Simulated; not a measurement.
# C₂H₁₀N₃Y: a spread of methods and bases, part 2 of 2

Gaussian basis; the settings change from run to run.

## 7. RPBE/def2-mTZVPP

Set apart from the defaults: atoms shaken by 0.03 Å, a grid of angular degree 47, finite nuclei, high accuracy, the search for lower states set to light.

Contents of in.yaml:

```yaml
crystal:
  periodic: [false, false, false]
  atoms:
    - {symbol: C, position_ang: [0.294096, -0.970861, 1.889275]}
    - {symbol: N, position_ang: [0.463047, -0.737012, 0.531120]}
    - {symbol: C, position_ang: [1.522853, -1.505680, -0.065654]}
    - {symbol: Y, position_ang: [-0.622047, 0.831892, -0.606514]}
    - {symbol: N, position_ang: [-0.189399, 1.139780, -2.725347]}
    - {symbol: N, position_ang: [-2.147955, 2.003557, 0.339833]}
    - {symbol: H, position_ang: [-0.567217, -0.264732, 2.273424]}
    - {symbol: H, position_ang: [-0.084037, -1.933310, 2.021543]}
    - {symbol: H, position_ang: [1.178992, -0.723875, 2.484014]}
    - {symbol: H, position_ang: [1.643679, -1.251099, -1.095223]}
    - {symbol: H, position_ang: [1.286706, -2.517015, -0.008383]}
    - {symbol: H, position_ang: [2.495635, -1.283353, 0.464684]}
    - {symbol: H, position_ang: [-0.627058, 1.838722, -3.357247]}
    - {symbol: H, position_ang: [0.492591, 0.703469, -3.274923]}
    - {symbol: H, position_ang: [-2.727358, 2.697388, -0.122972]}
    - {symbol: H, position_ang: [-2.458504, 1.895483, 1.268455]}
basis:
  gaussian: {orbitals: def2-mTZVPP, final_grid: {core_spheres: 20, valence_spheres: 16, degree: 47}, nuclear_model: gaussian}
hamiltonian: {xc: {name: RPBE}}
accuracy: high
scf: {lower_state_search: light}
```

Started as:

```
$ dft run in.yaml --threads 4 --pin off --events-out ev --progress --plain --max-ram 11315MiB
```

The program printed:

```text
Functional definition: RPBE
  name "RPBE"
  cite "Hammer, Hansen & Nørskov, Phys. Rev. B 59, 7413 (1999) doi:10.1103/PhysRevB.59.7413"
  cite "Perdew, Burke & Ernzerhof, Phys. Rev. Lett. 77, 3865 (1996) doi:10.1103/PhysRevLett.77.3865"
  parameter kappa = 0.804
  parameter beta = 0.06672455060314922
  exchange = rpbe_x(kappa = kappa, mu = beta*pi^2/3)
  correlation = pbe_c(beta = beta)
4303 factors; integrals over basis functions are off by at most 3.9e-8 eV
mean field evaluation 1: about -7719.6485 eV, gradient 1.3e2 eV
mean field evaluation 2: about -7476.9424 eV, gradient 2.8e2 eV
mean field evaluation 4: about -7750.7794 eV, gradient 4.7e1 eV
mean field evaluation 8: about -7755.4485 eV, gradient 6.4e-1 eV
mean field evaluation 16: about -7755.4384 eV, gradient 4.5e-4 eV
mean field -7755.43838377 eV, -285.0071037786 hartree, gradient 7.1e-8 eV, S^2 0.000000; 0 other end points of the search recorded, 0 dependent functions left out
reference -7755.43839222 eV, -285.0071040893 hartree; 27, 27 occupied and 166, 166 virtual orbitals, 4303 factors
Total energy: -7755.43839222 eV, -285.0071040893 hartree
```

Wall time 11 s (4 threads of Arm Neoverse V1, shared host); peak memory 1 GiB.

## 8. B3LYP/def2-TZVPD

Set apart from the defaults: a grid of angular degree 11, D4 dispersion.

Contents of in.yaml:

```yaml
crystal:
  periodic: [false, false, false]
  atoms:
    - {symbol: C, position_ang: [0.253824, -0.917958, 1.875331]}
    - {symbol: N, position_ang: [0.474690, -0.635627, 0.481776]}
    - {symbol: C, position_ang: [1.521072, -1.459537, -0.062730]}
    - {symbol: Y, position_ang: [-0.624058, 0.834307, -0.638812]}
    - {symbol: N, position_ang: [-0.177316, 1.148520, -2.723376]}
    - {symbol: N, position_ang: [-2.164155, 1.987927, 0.331184]}
    - {symbol: H, position_ang: [-0.545352, -0.285924, 2.283191]}
    - {symbol: H, position_ang: [-0.043362, -1.965288, 2.051516]}
    - {symbol: H, position_ang: [1.151671, -0.737101, 2.489752]}
    - {symbol: H, position_ang: [1.683402, -1.238496, -1.125311]}
    - {symbol: H, position_ang: [1.291407, -2.535724, 0.010339]}
    - {symbol: H, position_ang: [2.486491, -1.307616, 0.448359]}
    - {symbol: H, position_ang: [-0.626015, 1.809718, -3.346704]}
    - {symbol: H, position_ang: [0.519823, 0.670215, -3.281803]}
    - {symbol: H, position_ang: [-2.743446, 2.703990, -0.091600]}
    - {symbol: H, position_ang: [-2.458666, 1.928594, 1.298888]}
basis:
  gaussian: {orbitals: def2-TZVPD, final_grid: {core_spheres: 5, valence_spheres: 4, degree: 11}}
hamiltonian: {xc: {name: B3LYP}, dispersion: d4}
```

Launched as before.

The program printed:

```text
Functional definition: B3LYP
  name "B3LYP"
  cite "Stephens, Devlin, Chabalowski & Frisch, J. Phys. Chem. 98, 11623 (1994) doi:10.1021/j100096a001"
  cite "Becke, Phys. Rev. A 38, 3098 (1988) doi:10.1103/PhysRevA.38.3098"
  cite "Lee, Yang & Parr, Phys. Rev. B 37, 785 (1988) doi:10.1103/PhysRevB.37.785"
  cite "Vosko, Wilk & Nusair, Can. J. Phys. 58, 1200 (1980) doi:10.1139/p80-159"
  parameter a0 = 0.2
  parameter ax = 0.72
  parameter ac = 0.81
  exchange = (1 - a0 - ax)*slater_x + ax*b88_x + a0*exact_x
  correlation = (1 - ac)*vwn_rpa_c + ac*lyp_c
1762 factors; their error is unknown
mean field evaluation 1: about -7724.6537 eV, gradient 1.2e2 eV
mean field evaluation 2: about -7598.8592 eV, gradient 2.3e2 eV
mean field evaluation 4: about -7754.8665 eV, gradient 2.4e1 eV
mean field evaluation 8: about -7755.9855 eV, gradient 1.3e-1 eV
mean field evaluation 16: about -7755.9652 eV, gradient 2.2e-3 eV
mean field -7755.96517252 eV, -285.0264629082 hartree, gradient 3.7e-5 eV, S^2 0.000000; 0 other end points of the search recorded, 0 dependent functions left out
reference -7755.96555345 eV, -285.0264769071 hartree; 27, 27 occupied and 288, 288 virtual orbitals, 1762 factors
Total energy: -7756.45144841 eV, -285.0443332173 hartree
```

Run time: 4.4 s. Hardware: 4 threads of Arm Neoverse V1, shared host; peak memory 0.73 GiB.

## 9. wB97M-V/def2-TZVPP

This run has multiplicity 3, the search for lower states set to off.

Edit in.yaml of step 8 so:

```diff
@@ -20,3 +20,5 @@
 basis:
-  gaussian: {orbitals: def2-TZVPD, final_grid: {core_spheres: 5, valence_spheres: 4, degree: 11}}
-hamiltonian: {xc: {name: B3LYP}, dispersion: d4}
+  gaussian: {orbitals: def2-TZVPP}
+magnetization: {spin_polarized: true, initial_magnetization: 2}
+hamiltonian: {xc: {name: wB97M-V}}
+scf: {lower_state_search: off}
```

The command is unchanged.

The program printed:

```text
Functional definition: wB97M-V
  name "wB97M-V"
  cite "Mardirossian & Head-Gordon, J. Chem. Phys. 144, 214110 (2016) doi:10.1063/1.4952647"
  cite "Becke, J. Chem. Phys. 107, 8554 (1997) doi:10.1063/1.475007"
  cite "Vydrov & Van Voorhis, J. Chem. Phys. 133, 244103 (2010) doi:10.1063/1.3521275"
  # Of w^i u^j: cxij and so on, Table III.
  parameter omega = 0.3/bohr
  parameter cx = 0.15
  parameter cx01 = 1.007
  parameter cx10 = 0.259
  parameter css00 = 0.443
  parameter css04 = -1.437
  parameter css10 = -4.535
  parameter css20 = -3.390
  parameter css43 = 4.278
  parameter cos00 = 1.000
  parameter cos10 = 1.358
  parameter cos20 = 2.924
  parameter cos21 = -8.812
  parameter cos60 = -1.390
  parameter cos61 = 9.142
  parameter b = 6.0
  parameter c = 0.01
  gx(w, u) = 1 - cx + cx01*u + cx10*w
  gss(w, u) = css00 + css04*u^4 + css10*w + css20*w^2 + css43*w^4*u^3
  gos(w, u) = cos00 + cos10*w + (cos20 + cos21*u)*w^2 + (cos60 + cos61*u)*w^6
  exchange = spin_sum(e_x_unif_sr(omega)*gx(b97_w, b97_u_x)) + cx*exact_x_sr(omega) + exact_x_lr(omega)
  correlation = spin_sum(e_c_pw_mod_same_spin*gss(b97_w, b97_u_same))
      + integral(e_c_pw_mod_opposite_spin*gos(b97_w_opposite, b97_u_opposite)) + vv10(b, c)
these checks for a lower state are left out or cut short: stability, starts, cluster_reference, orbital_swaps, neighbouring_geometries, increment
1764 factors; their error is unknown
502 factors; integrals over basis functions are off by at most 2.2e-5 eV
mean field evaluation 1: about -7729.9367 eV, gradient 6.3e1 eV
mean field evaluation 2: about -7720.4444 eV, gradient 7.5e1 eV
mean field evaluation 4: about -7746.3453 eV, gradient 4.2e0 eV
mean field evaluation 8: about -7746.5630 eV, gradient 3.8e-1 eV
mean field evaluation 16: about -7746.5721 eV, gradient 5.7e-3 eV
mean field -7746.57207703 eV, -284.6812730155 hartree, gradient 7.6e-6 eV, S^2 2.004703; 0 other end points of the search recorded, 0 dependent functions left out
reference -7746.57216758 eV, -284.6812763432 hartree; 28, 26 occupied and 323, 325 virtual orbitals, 1764 factors
Total energy: -7746.57216758 eV, -284.6812763432 hartree
Checks for a lower state left out: stability, starts, cluster_reference, orbital_swaps, neighbouring_geometries, increment
```

Run time: 36 s. Hardware: 4 threads of Arm Neoverse V1, shared host; peak memory 1.6 GiB.

⟨S²⟩ 2.005.

## 10. SPW92/x2c-TZVPPall

Set apart from the defaults: charge +1, multiplicity 2.

Edit in.yaml of step 9 so:

```diff
@@ -20,5 +20,6 @@
 basis:
-  gaussian: {orbitals: def2-TZVPP}
-magnetization: {spin_polarized: true, initial_magnetization: 2}
-hamiltonian: {xc: {name: wB97M-V}}
-scf: {lower_state_search: off}
+  gaussian: {orbitals: x2c-TZVPPall}
+total_charge: 1
+magnetization: {spin_polarized: true, initial_magnetization: 1}
+hamiltonian: {xc: {name: SPW92}}
+output: {forces: true}
```

The command is unchanged.

The program printed:

```text
Functional definition: SPW92
  name "SPW92"
  cite "Dirac, Proc. Camb. Phil. Soc. 26, 376 (1930) doi:10.1017/S0305004100016108"
  cite "Slater, Phys. Rev. 81, 385 (1951) doi:10.1103/PhysRev.81.385"
  cite "Perdew & Wang, Phys. Rev. B 45, 13244 (1992) doi:10.1103/PhysRevB.45.13244"
  exchange = slater_x
  correlation = pw_c
1925 factors; their error is unknown
mean field evaluation 1: about -98598.2427 eV, gradient 1.1e2 eV
mean field evaluation 2: about -98378.0157 eV, gradient 2.1e2 eV
mean field evaluation 4: about -98634.9240 eV, gradient 4.5e1 eV
mean field evaluation 8: about -98644.8241 eV, gradient 1.0e1 eV
mean field evaluation 16: about -98645.5909 eV, gradient 6.8e-2 eV
mean field evaluation 32: about -98644.9888 eV, gradient 5.6e0 eV
mean field -98645.55866072 eV, -3625.1574164203 hartree, gradient 4.3e-6 eV, S^2 0.753807; 2 other end points of the search recorded, 0 dependent functions left out
the calculation of the forces begins
reference -98645.55873370 eV, -3625.1574191021 hartree; 41, 40 occupied and 333, 334 virtual orbitals, 1925 factors
Total energy: -98645.55873370 eV, -3625.1574191021 hartree
Relativity: scalar
Atom 0 at     0.253824    -0.917958     1.875331 Å, force    -0.310811     0.461661    -0.442702 eV/Å
Atom 1 at     0.474690    -0.635627     0.481776 Å, force     0.933091    -1.249983     0.956450 eV/Å
Atom 2 at     1.521072    -1.459537    -0.062730 Å, force    -0.406882     0.502891    -0.297299 eV/Å
Atom 3 at    -0.624058     0.834307    -0.638812 Å, force    -0.563793     0.756960    -0.575636 eV/Å
Atom 4 at    -0.177316     1.148520    -2.723376 Å, force    -0.228846    -0.165394     1.076176 eV/Å
Atom 5 at    -2.164155     1.987927     0.331184 Å, force     0.795080    -0.597795    -0.495551 eV/Å
Atom 6 at    -0.545352    -0.285924     2.283191 Å, force    -0.172949     0.139247     0.081744 eV/Å
Atom 7 at    -0.043362    -1.965288     2.051516 Å, force     0.044781    -0.228592    -0.084718 eV/Å
Atom 8 at     1.151671    -0.737101     2.489752 Å, force     0.245677    -0.021197    -0.011268 eV/Å
Atom 9 at     1.683402    -1.238496    -1.125311 Å, force     0.029981     0.052112    -0.227956 eV/Å
Atom 10 at     1.291407    -2.535724     0.010339 Å, force    -0.109533    -0.162620     0.151754 eV/Å
Atom 11 at     2.486491    -1.307616     0.448359 Å, force     0.091437     0.044786     0.225575 eV/Å
Atom 12 at    -0.626015     1.809718    -3.346704 Å, force    -0.273058     0.381397    -0.320407 eV/Å
Atom 13 at     0.519823     0.670215    -3.281803 Å, force     0.391382    -0.270637    -0.306315 eV/Å
Atom 14 at    -2.743446     2.703990    -0.091600 Å, force    -0.305641     0.394503    -0.269360 eV/Å
Atom 15 at    -2.458666     1.928594     1.298888 Å, force    -0.159917    -0.037335     0.539512 eV/Å
Dipole moment:     0.157948    -0.212285     0.161408 e Å
```

Run time: 18 s. Hardware: 4 threads of Arm Neoverse V1, shared host; peak memory 0.85 GiB.

Largest force 1.830 eV/Å, ⟨S²⟩ 0.754.

## 11. All runs side by side

```csv
level,charge,multiplicity,geometry,functions,energy (eV),time
r2SCANh/ANO-RCC-VTZP,-1,2,shaken,358,-98820.906,2.6 min
B3LYP/def2-mTZVP,0,1,relaxed,158,-7755.474,6 s
B2PLYP/cc-pVTZ-DK,0,1,relaxed,367,-98807.898,69 s
B2PLYP/x2c-TZVPPall,0,1,shaken,374,-98807.199,4.5 min
PBE-QIDH/def2-mTZVPP,0,1,shaken,193,-7725.350,25 s
RPBE/def2-mTZVPP,0,1,shaken,193,-7755.438,11 s
B3LYP/def2-TZVPD,0,1,relaxed,315,-7756.451,4.4 s
wB97M-V/def2-TZVPP,0,3,relaxed,351,-7746.572,36 s
SPW92/x2c-TZVPPall,1,2,relaxed,374,-98645.559,18 s
```

## 12. What came out

The summary covers parts 1 to 2.

| quantity | value |
| --- | --- |
| runs | 9 |
| quickest | B3LYP/def2-TZVPD, 4.4 s |
| slowest | B2PLYP/x2c-TZVPPall, 4.5 min |
| spread of total energies, same state and geometry | 91052.4 eV |

**Reading.** B2PLYP/x2c-TZVPPall took 62 times as long as B3LYP/def2-TZVPD. The jobs differ in tasks and options as well as level. The totals spread over 91052 eV; they can't be compared across methods or bases. Some of these runs are scalar-relativistic and others not, which shifts the totals of all-electron atoms past neon by several eV an atom and more; core potentials, where a basis has them, take the core out of the total altogether. At the PBE0-D4/def2-TZVP geometry and in the same state, the sound runs without point charges leave forces up to 0.46 eV/Å (B2PLYP/cc-pVTZ-DK), against 47.7 eV/Å where the atoms were moved.
